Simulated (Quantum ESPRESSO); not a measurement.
CoIr under changes of volume

One of the cells (12.649 Å³/atom); the others are scaled copies at fixed shape and fractional positions:

```
Ir Co
1.0
     1.32421    0.76453    4.16478
    -1.32421    0.76453    4.16478
     0.00000   -1.52907    4.16478
Ir Co
1 1
Direct
  0.50000 0.50000 0.50000
  0.00000 0.00000 0.00000
```

The cell comes from a database or a generator and needn't be the stable form of this composition.

| Property | Result |
| --- | --- |
| Program | Quantum ESPRESSO 7.5 |
| Functional | PBEsol |
| Potentials or basis | GBRV 1.5 PBEsol |
| Cutoff | 762 eV |
| Density cutoff | 6095 eV |
| k mesh | 10 × 10 × 10 |
| Occupations | fermi-dirac, width 0.05 eV |
| Spin | collinear spin, ferromagnetic start |
| Starting moments | [0.6, 2.0] μB |

```tsv
volume (Å³/atom)	energy over the lowest point (meV/atom)	pressure (GPa)	moment (μB per cell)
11.890	?	?	?
12.143	8.35	7.4	1.53
12.396	0.00	1.5	1.69
12.649	1.16	-4.2	1.79
12.902	10.95	-9.2	1.87
13.155	28.23	-13.6	1.96
13.408	52.11	-17.6	2.05
```

Problem. What does the run at 11.890 Å³/atom give?

Solution. Energy over the lowest point 25.02 meV/atom; pressure 13.4 GPa; moment 1.24 μB per cell.

Worked out: A Birch-Murnaghan fit of order 3 (a polynomial in V^(-2/3)) to the other rows has its minimum at 12.49 Å³/atom with B0 = V·E''(V) = 288 GPa and B' = 5.1 at fixed shape and positions, which overstates the stiffness. It gives 27.66 meV/atom at 11.890 Å³/atom, against the run's 25.02, and -dE/dV = 16.0 GPa, against 13.4. A parabola through the other rows of the moment, of slope 0.587 μB per Å³/atom there, extrapolates to 1.40 μB, against the run's 1.24.

Energies are extrapolated to zero smearing.

Cost: 7 timed runs behind this (PBEsol single point; inputs of 2 atoms) needed 2.1 to 3.4 min of wall time each (median 2.4 min), on 2 MPI ranks of AMD EPYC 7B13 (Zen 3). Launch command: `OMP_NUM_THREADS=1 mpirun -n 2 pw.x -nk 2 -in pw.in > pw.out`. The hosts were shared, so the times are rough.
